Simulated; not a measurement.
**FePt3 (Isoferroplatinum): how the settings move a relaxation**

Aim: see which settings change the result for FePt3 (Isoferroplatinum), by how much, and at what cost.

Method: reference: DFT, PBE, PAW with the program's default frozen-core files, scalar-relativistic.

1 further run of the same task is left out (it didn't finish). Runs told in other sessions of the task aren't counted.

**1. Starting point**

It takes space group Pm-3m (No. 221, cubic). The conventional cell has a = 3.864 Å, b = 3.864 Å, c = 3.864 Å, α = 90.00°, β = 90.00°, γ = 90.00°. Fe (site symmetry m-3m) has 12 Pt at 2.73 Å in its first shell of neighbours. Around Pt (site symmetry 4/mmm) lie 4 Fe at 2.73 Å and 8 Pt at 2.73 Å.

As a file:

```xyz
4
Lattice="3.8640 0.0000 0.0000 0.0000 3.8640 0.0000 0.0000 0.0000 3.8640" Properties=species:S:1:pos:R:3 pbc="T T T"
Fe    0.0000    0.0000    0.0000
Pt    0.0000    1.9320    1.9320
Pt    1.9320    0.0000    1.9320
Pt    1.9320    1.9320    0.0000
```

**2. Reference**

The input, input.yaml:

```yaml
crystal:
  lattice:
    - [3.864, 0.0, 0.0]
    - [0.0, 3.864, 0.0]
    - [0.0, 0.0, 3.864]
  atoms:
    - { symbol: Fe, position: [0.0, 0.0, 0.0], spin: 3.0 }
    - { symbol: Pt, position: [0.0, 0.5, 0.5] }
    - { symbol: Pt, position: [0.5, 0.0, 0.5] }
    - { symbol: Pt, position: [0.5, 0.5, 0.0] }
magnetization:
  spin_polarized: true
kpoints:
  mp_grid: { grid: [9, 9, 9] }
scf:
  occupations: { method: fermi_dirac, width: 0.05 }
hamiltonian:
  xc: pbe
  pseudopotentials: { kind: paw }
output:
  forces: true
  stress: true
  write_density: true
  write_potential: true
  elf: true
  volumetric_format: npy
relax:
  f_tol: 0.005
  max_steps: 50
  cell: {}
```

On the command line:

```console
dft run input.yaml --threads 2 --pin off --max-ram 6144MiB --backend cpu --events-out ev --progress --plain --runs-dir out
```

Excerpt of the output:

```text
[...]
Basis set: ecut = 420 eV, 1141 PW (Γ), exchange–correlation on 54×54×54 points (8 copies of the dense FFT grid, shifted against one another)
[...]
Magnetic group: BNS 221.92 (UNI 1594), of the structure as read, at distance tolerance 3.9e-5 Å
k-points: 35 of 729
[...]
SCF iter   1: F=—  HF=-42050.950816 eV  |F-HF|=—  |Δ(HF+E_count)|=         —  Δρ=6.26e-2 (↑4.59e-2 ↓6.26e-2)  dr2=7.45e0  dr2_m=1.92e-1  M=3.577 μB ∫|m|=3.637 μB  β_m=0.30  ethr=3.10e-3  ⟨swp⟩=5.8  Hψ=10036  notcnv=0  defer=11
[...]
preconditioner: auto → Kerker (q_TF=auto, 2.818 Å⁻¹)  [metal: Δε(μ)=0.004 eV  Ē_g=8.494 eV  σ=0.050 eV  W_gap=0.02  n_scr=26 (ndim 8)  ℏωp=30.1 eV  f_vac=0.000  D(μ)=6.20/eV (n_scr^D=80)]
[...]
SCF iter   2: F=—  HF=-42050.535802 eV  |F-HF|=—  |Δ(HF+E_count)|=   4.15e-1  Δρ=4.27e-2 (↑2.64e-2 ↓4.27e-2)  dr2=2.80e0  dr2_m=1.28e-1  M=3.668 μB ∫|m|=3.752 μB  β_m=0.53  ethr=3.10e-3  ⟨swp⟩=2.2  Hψ=4386  notcnv=0  defer=114
[...]
relax step   1: F+E_penalty+E_count = -42050.26872101 eV  Δ(F+E_penalty+E_count) = +0.000e0 eV  max|allowed force component| = 6.679e-29 eV/Å  Δτ_max = 0.0000 Å  P = +8.872 GPa  Ω = 57.691 Å³  (12 SCF iters, dr2 threshold 1.00e-7 eV, accepted)
[...]
Basis set: ecut = 420 eV, 1213 PW (Γ), exchange–correlation on 54×54×54 points (8 copies of the dense FFT grid, shifted against one another)
[...]
relax step   2: F+E_penalty+E_count = -42050.26109495 eV  Δ(F+E_penalty+E_count) = +7.626e-3 eV  max|allowed force component| = 8.447e-30 eV/Å  Δτ_max = 0.0000 Å  P = -7.945 GPa  Ω = 62.231 Å³  energy of the carried Pulay correction = -2.324e-3 eV  (9 SCF iter
[...]
Basis set: ecut = 420 eV, 1189 PW (Γ), exchange–correlation on 54×54×54 points (8 copies of the dense FFT grid, shifted against one another)
[...]
relax step   3: F+E_penalty+E_count = -42050.32427556 eV  Δ(F+E_penalty+E_count) = -5.555e-2 eV  max|allowed force component| = 9.124e-29 eV/Å  Δτ_max = 0.0000 Å  P = -0.400 GPa  Ω = 59.931 Å³  energy of the carried Pulay correction = -1.169e-3 eV  (13 SCF ite
[...]
relax step   4: F+E_penalty+E_count = -42050.32446093 eV  Δ(F+E_penalty+E_count) = -1.854e-4 eV  max|allowed force component| = 1.716e-29 eV/Å  Δτ_max = 0.0000 Å  P = -0.030 GPa  Ω = 59.831 Å³  energy of the carried Pulay correction = -1.118e-3 eV  (7 SCF iter
[...]
SCF iter  10: F=—  HF=-42050.325471 eV  |F-HF|=—  |Δ(HF+E_count)|=  7.28e-12  Δρ=1.68e-8 (↑1.18e-8 ↓1.68e-8)  dr2=3.67e-13  dr2_m=3.71e-14  M=4.215 μB ∫|m|=4.424 μB  β_m=0.96  ethr=1.00e-12  ⟨swp⟩=1.0  Hψ=3080  notcnv=0
SCF iter  11: F=-42050.325471 eV  HF=-42050.325471 eV  |F-HF|=7.28e-12  |Δ(HF+E_count)|=  1.46e-11  Δρ=9.73e-8 (↑1.65e-8 ↓9.73e-8)  dr2=8.79e-12  dr2_m=1.13e-12  M=4.215 μB ∫|m|=4.424 μB  ethr=1.00e-12  ⟨swp⟩=3.0  Hψ=10107  notcnv=0
[...]
relax step   5: F+E_penalty+E_count = -42050.32547149 eV  Δ(F+E_penalty+E_count) = -1.011e-3 eV  max|allowed force component| = 1.341e-29 eV/Å  Δτ_max = 0.0000 Å  P = -0.041 GPa  Ω = 59.831 Å³  stress off target by 4.15e-2 GPa  SCF on the basis re-selected at 
[...]
SCF converged after 11 iterations
Magnetization: 4.2153 μB (37.1076 up, 32.8924 down)
[...]
Free energy (F): -42050.325471 eV
[...]
E sigma→0 (E₀):  -42050.306495 eV
[...]
Fermi energy:    21.312090 eV
[...]
  P = ⅓ Tr σ = -0.0415 GPa (-0.415 kbar)
[...]
--- Relaxed structure (4 steps of the walk, 3 accepted, 1 SCFs on fresh bases) ---
[...]
```

Run time: 38 s. Hardware: 2 threads of Arm Neoverse V1, shared host; peak memory 0.45 GiB.

**3. Changed: xc revpbe, f_tol 0.1, max_displacement 0.5**

Changes to input.yaml since step 2:

```diff
@@ -17,3 +17,3 @@
 hamiltonian:
-  xc: pbe
+  xc: revpbe
   pseudopotentials: { kind: paw }
@@ -22,9 +22,6 @@
   stress: true
-  write_density: true
-  write_potential: true
-  elf: true
-  volumetric_format: npy
 relax:
-  f_tol: 0.005
+  f_tol: 0.1
   max_steps: 50
   cell: {}
+  max_displacement: 0.5
```

On the command line:

```console
dft run input.yaml --threads 2 --pin off --max-ram 6144MiB --backend cpu --events-out ev --progress --plain --runs-dir out
```

The program printed:

```text
Engine: dft
Pseudopotentials: kind: paw
Pseudopotential: Fe, paw, valence charge 16, recommended cutoff 420 eV (normal)
Pseudopotential: Pt, paw, valence charge 18, recommended cutoff 420 eV (normal)
Functional definition: revPBE
  parameter kappa = 1.245
  parameter beta = 0.06672455060314922
  exchange = pbe_x(kappa = kappa, mu = beta*pi^2/3)
  correlation = pbe_c(beta = beta)
Crystal: 4 atoms, lattice volume = 57.691 Å³
Basis set: ecut = 420 eV, 1141 PW (Γ), exchange–correlation on 54×54×54 points (8 copies of the dense FFT grid, shifted against one another)
Bands: 44, of which v1, the nominal top of the filled ones, is band 35 counted from 1 (34 counted from 0)
Symmetry: 48 space group operations
Space group: Pm-3m (ITA 221), of the structure as read, at distance tolerance 3.9e-5 Å
Magnetic group: BNS 221.92 (UNI 1594), of the structure as read, at distance tolerance 3.9e-5 Å
k-points: 35 of 729
Non-local potential: Fe, projectors of the file, l = 0: 3, l = 1: 2, l = 2: 3, l = 3: 1
Non-local potential: Pt, projectors of the file, l = 0: 3, l = 1: 2, l = 2: 2, l = 3: 1
PAW form: soft (Blöchl's): semilocal exchange-correlation on the pseudo side does not see the compensation charge
PAW frozen core: Fe, regenerated for the run's functional, and the local potential with it (the file was generated under x = pbe(κ = 0.804, μ = 0.2195149727645171), c = pbe(β = 0.06672455060314922))
PAW frozen core: Pt, regenerated for the run's functional, and the local potential with it (the file was generated under x = pbe(κ = 0.804, μ = 0.2195149727645171), c = pbe(β = 0.06672455060314922))
PAW one-centre angular grid: Fe, 590 points (default); XC on 64 Gauss nodes
PAW one-centre angular grid: Pt, 590 points (default); XC on 64 Gauss nodes
Initial density: superposition of atomic densities (chi_scale 0.1, normalization cell)
Starting moments: Σ|m| = 3 μB on 1 of 4 sites
Initial wavefunctions: pseudopotential atomic-orbital guess
Functional: x = revpbe(κ = 1.245, μ = 0.2195149727645171), c = pbe(β = 0.06672455060314922)
SCF iter   1: F=—  HF=-42083.686538 eV  |F-HF|=—  |Δ(HF+E_count)|=         —  Δρ=6.12e-2 (↑4.56e-2 ↓6.12e-2)  dr2=7.05e0  dr2_m=2.08e-1  M=3.594 μB ∫|m|=3.654 μB  β_m=0.30  ethr=3.10e-3  ⟨swp⟩=5.8  Hψ=10031  notcnv=0  defer=11
Mixer restart at iter 1: flushing history
preconditioner: auto → Kerker (q_TF=auto, 2.818 Å⁻¹)  [metal: Δε(μ)=0.007 eV  Ē_g=8.497 eV  σ=0.050 eV  W_gap=0.03  n_scr=26 (ndim 8)  ℏωp=30.1 eV  f_vac=0.000  D(μ)=6.22/eV (n_scr^D=80)]
spin=Collinear: Kerker preconditioning applied to the charge; magnetization (m = ρ↑ − ρ↓) channel mixes plain (no charge-response kernel on spin).
SCF iter   2: F=—  HF=-42083.333274 eV  |F-HF|=—  |Δ(HF+E_count)|=   3.53e-1  Δρ=4.22e-2 (↑2.64e-2 ↓4.22e-2)  dr2=2.65e0  dr2_m=1.41e-1  M=3.689 μB ∫|m|=3.776 μB  β_m=0.53  ethr=3.10e-3  ⟨swp⟩=2.1  Hψ=4196  notcnv=0  defer=114
SCF iter   3: F=—  HF=-42083.069464 eV  |F-HF|=—  |Δ(HF+E_count)|=   2.64e-1  Δρ=1.38e-2 (↑1.38e-2 ↓9.75e-3)  dr2=1.12e-1  dr2_m=4.73e-2  M=3.910 μB ∫|m|=4.060 μB  β_m=0.61  ethr=3.10e-3  ⟨swp⟩=2.0  Hψ=4857  notcnv=0  defer=113
SCF iter   4: F=—  HF=-42083.091256 eV  |F-HF|=—  |Δ(HF+E_count)|=         —  Δρ=1.33e-2 (↑6.42e-3 ↓1.33e-2)  dr2=4.49e-2  dr2_m=3.99e-2  M=4.126 μB ∫|m|=4.306 μB  β_m=0.61  ethr=1.61e-4  ⟨swp⟩=2.3  Hψ=5974  notcnv=0  defer=118
Mixer restart at iter 4: flushing history
SCF iter   5: F=—  HF=-42083.109758 eV  |F-HF|=—  |Δ(HF+E_count)|=   1.85e-2  Δρ=6.09e-3 (↑6.09e-3 ↓4.43e-3)  dr2=3.50e-3  dr2_m=1.27e-2  M=4.131 μB ∫|m|=4.325 μB  β_m=0.74  ethr=6.42e-5  ⟨swp⟩=2.1  Hψ=5476  notcnv=0  defer=118
SCF iter   6: F=—  HF=-42083.110543 eV  |F-HF|=—  |Δ(HF+E_count)|=   7.85e-4  Δρ=5.68e-3 (↑1.44e-3 ↓5.68e-3)  dr2=2.12e-2  dr2_m=4.04e-3  M=4.176 μB ∫|m|=4.378 μB  β_m=0.74  ethr=5.01e-6  ⟨swp⟩=2.0  Hψ=6123  notcnv=0  defer=118
SCF iter   7: F=—  HF=-42083.111412 eV  |F-HF|=—  |Δ(HF+E_count)|=   8.69e-4  Δρ=6.58e-4 (↑6.58e-4 ↓6.05e-4)  dr2=9.54e-4  dr2_m=5.46e-5  M=4.176 μB ∫|m|=4.388 μB  β_m=0.87  ethr=5.01e-6  ⟨swp⟩=2.0  Hψ=5879  notcnv=0  defer=118
SCF iter   8: F=—  HF=-42083.111528 eV  |F-HF|=—  |Δ(HF+E_count)|=   1.16e-4  Δρ=8.18e-4 (↑2.00e-4 ↓8.18e-4)  dr2=4.31e-4  dr2_m=6.08e-5  M=4.161 μB ∫|m|=4.372 μB  β_m=0.94  ethr=1.36e-6  ⟨swp⟩=2.5  Hψ=4906  notcnv=0  defer=118
SCF iter   9: F=—  HF=-42083.111630 eV  |F-HF|=—  |Δ(HF+E_count)|=   1.03e-4  Δρ=1.39e-4 (↑4.65e-5 ↓1.39e-4)  dr2=1.09e-5  dr2_m=1.45e-6  M=4.162 μB ∫|m|=4.373 μB  β_m=0.97  ethr=6.15e-7  ⟨swp⟩=1.9  Hψ=3630  notcnv=0  defer=118
SCF iter  10: F=—  HF=-42083.111634 eV  |F-HF|=—  |Δ(HF+E_count)|=   4.01e-6  Δρ=4.74e-5 (↑1.49e-5 ↓4.74e-5)  dr2=1.89e-6  dr2_m=2.10e-7  M=4.163 μB ∫|m|=4.374 μB  β_m=0.98  ethr=1.55e-8  ⟨swp⟩=2.0  Hψ=5318  notcnv=0  defer=118
SCF iter  11: F=—  HF=-42083.111635 eV  |F-HF|=—  |Δ(HF+E_count)|=   3.61e-7  Δρ=1.47e-5 (↑5.08e-6 ↓1.47e-5)  dr2=1.63e-7  dr2_m=1.74e-8  M=4.162 μB ∫|m|=4.374 μB  β_m=0.98  ethr=2.70e-9  ⟨swp⟩=1.9  Hψ=3557  notcnv=0  defer=118
SCF iter  12: F=—  HF=-42083.111635 eV  |F-HF|=—  |Δ(HF+E_count)|=   2.95e-8  Δρ=3.46e-6 (↑8.00e-7 ↓3.46e-6)  dr2=4.95e-9  dr2_m=1.54e-9  M=4.162 μB ∫|m|=4.374 μB  β_m=0.99  ethr=2.33e-10  ⟨swp⟩=2.0  Hψ=4442  notcnv=0  defer=118
SCF iter  13: F=-42083.111635 eV  HF=-42083.111635 eV  |F-HF|=4.85e-9  |Δ(HF+E_count)|=   2.59e-9  Δρ=2.47e-6 (↑4.90e-7 ↓2.47e-6)  dr2=5.27e-9  dr2_m=8.05e-10  M=4.162 μB ∫|m|=4.374 μB  ethr=7.07e-12  ⟨swp⟩=1.0  Hψ=8626  notcnv=0
SCF 1 converged in 13 iterations: F = -42083.111635 eV  dr2 = 5.27e-9
relax step   1: F+E_penalty+E_count = -42083.11163454 eV  Δ(F+E_penalty+E_count) = +0.000e0 eV  max|allowed force component| = 6.577e-29 eV/Å  Δτ_max = 0.0000 Å  P = +12.237 GPa  Ω = 57.691 Å³  (13 SCF iters, dr2 threshold 1.00e-7 eV, accepted)
[... 18 lines left out ...]
relax step   2: F+E_penalty+E_count = -42083.11176215 eV  Δ(F+E_penalty+E_count) = -1.276e-4 eV  max|allowed force component| = 2.840e-29 eV/Å  Δτ_max = 0.0000 Å  P = -9.727 GPa  Ω = 64.013 Å³  energy of the carried Pulay correction = -3.595e-3 eV  (9 SCF iters, dr2 threshold 4.00e-7 eV, accepted)
[... 15 lines left out ...]
relax step   3: F+E_penalty+E_count = -42083.21790620 eV  Δ(F+E_penalty+E_count) = -1.061e-1 eV  max|allowed force component| = 4.602e-30 eV/Å  Δτ_max = 0.0000 Å  P = -1.151 GPa  Ω = 61.051 Å³  energy of the carried Pulay correction = -1.958e-3 eV  (9 SCF iters, dr2 threshold 4.00e-7 eV, accepted)
[... 12 lines left out ...]
relax step   4: F+E_penalty+E_count = -42083.21932093 eV  Δ(F+E_penalty+E_count) = -1.415e-3 eV  max|allowed force component| = 1.926e-29 eV/Å  Δτ_max = 0.0000 Å  P = -0.013 GPa  Ω = 60.716 Å³  energy of the carried Pulay correction = -1.767e-3 eV  (8 SCF iters, dr2 threshold 4.00e-7 eV, accepted)
[... 15 lines left out ...]
relax step   5: F+E_penalty+E_count = -42083.22084359 eV  Δ(F+E_penalty+E_count) = -1.523e-3 eV  max|allowed force component| = 1.578e-29 eV/Å  Δτ_max = 0.0000 Å  P = -0.035 GPa  Ω = 60.716 Å³  stress off target by 3.52e-2 GPa  SCF on the basis re-selected at this cell (its energy is not comparable with the rows above)  (11 SCF iters)
basis re-selected at this cell: Δ(F+E_penalty+E_count) = -1.523e-3 eV, ΔP = -0.022 GPa vs the last step (what re-selecting the basis moved, of the pressure what is left beyond the Pulay correction that the steps carried, after the strain that the cell walked since its last selection, with what the two solves' SCF thresholds leave and, on support functions, any second-order correction that the steps lacked; it is no measure of the basis error at this ecutwfc). This SCF's stress stands 3.52e-2 GPa from its target on what of the cell is left free (relax.cell.stress_tol is 5.00e-2 GPa) and its largest allowed force component is 1.58e-29 eV/Å (relax.f_tol is 1.00e-1 eV/Å): within both
SCF converged after 11 iterations
Magnetization: 4.2869 μB (37.1435 up, 32.8565 down)
Absolute magnetization: 4.5150 μB (∫|ρ↑−ρ↓|, with the PAW one-centre terms)
Spin contamination: 0.1322 ħ² per cell (⟨S²⟩ above its minimum at these occupations)
Per-site moments (μB) at R_I (Å): [(3.326303171337762, 1.1464189630334216), (0.34824880995836277, 1.1464189630334216), (0.3482488099583633, 1.1464189630334216), (0.3482488099583638, 1.1464189630334216)]
Free energy (F): -42083.220844 eV
Harris-Foulkes:  -42083.220844 eV  (|F-HF|=7.28e-12)
Internal energy: -42083.183018 eV  (E = F + TS)
E sigma→0 (E₀):  -42083.201931 eV
Entropy (-TS):   -0.037826 eV (-9.457 meV/atom)
Fermi energy:    20.985295 eV
--- Per-component energies (eV) ---
  E_band       = -704.778390
  E_kinetic    = 2253.644329
  E_local      = -6827.729316  (includes V_loc(G=0)·N_el)
  E_nonlocal   = 821.265769
  E_hartree    = 2635.334762
  E_xc         = -901.701571
  E_vxc        = -1057.118562  (∫ρ·V_xc dr)
  E_paw        = -29763.046431  (= ΣΔE_a)
  E_vpaw       = -1165.511634  (= ΣTr[D̂ρ^β])
  E_aug_tail   = 0.001475  (compensation charges beyond the density's cutoff)
  E_ewald      = -10300.836680
  E_core_change = -0.115354  (= ΣΔE_core)
  E_smearing   = -0.037826  (= −TS)
  E_closure    = -0.000000  (closes the sum)
  Σ components = -42083.220844   (vs F -42083.220844, Δ=0.00e0)
--- Forces (eV/Å), atoms counted from 1 ---
  atom   1  Fe     0.00000000    -0.00000000     0.00000000
  atom   2  Pt     0.00000000    -0.00000000    -0.00000000
  atom   3  Pt    -0.00000000     0.00000000    -0.00000000
  atom   4  Pt    -0.00000000    -0.00000000    -0.00000000
  max |Σ_I F_I| component: 4.00e-29 eV/Å
--- Stress (GPa, compression-positive) ---
       -0.035189      -0.000000      -0.000000
       -0.000000      -0.035189      -0.000000
       -0.000000      -0.000000      -0.035189
  P = ⅓ Tr σ = -0.0352 GPa (-0.352 kbar)
--- Relaxed structure (4 steps of the walk, 4 accepted, 1 SCFs on fresh bases) ---
  F+E_penalty+E_count = -42083.22084359 eV   max|allowed force component| = 1.578e-29 eV/Å   (the final SCF, on the basis selected at the relaxed cell)
  cell:  # Å, volume = 60.7160 Å³
    - [3.930378777414702, -9.30866139787164e-34, -1.2679038800549302e-33]
    - [-9.30866139787164e-34, 3.930378777414702, 0.0]
    - [-1.0111132208032988e-33, 0.0, 3.930378777414703]
  atoms:
    - { symbol: Fe, position: [3.1151817163515315e-36, -4.023776383767821e-36, 5.191969527455601e-37] }
    - { symbol: Pt, position: [-1.0383939054542896e-36, 0.5, 0.5] }
    - { symbol: Pt, position: [0.5, -9.085946672982154e-37, 0.5] }
    - { symbol: Pt, position: [0.5, 0.5, -5.191969527483986e-37] }
```

Run time: 34 s. Hardware: 2 threads of Arm Neoverse V1, shared host; peak memory 0.44 GiB.

A change of functional puts the total energy on another scale; the absolute moment goes from 4.42 to 4.51 μB and the final volume goes from 59.83 to 60.72 Å³. The walk settings changed too.

**4. Side by side**

```tsv
run	ending	energy change	pressure (GPa)	abs. moment (μB)	force (eV/Å)	cycles	time
reference	converged	-	0.0	4.42	0.00	52	38 s
1: xc revpbe, f_tol 0.1, max_displacement 0.5	converged	not comparable	0.0	4.51	0.00	50	34 s
```

Times don't compare one to one where runs were asked for different outputs or read a saved state (see the inputs); cycles may leave out searches for a lower state.

**Reading.** After a change of functional the difference of the totals has no physical meaning; the absolute moment goes from 4.42 to 4.51 μB and the final volume goes from 59.83 to 60.72 Å³. The walk settings changed too.
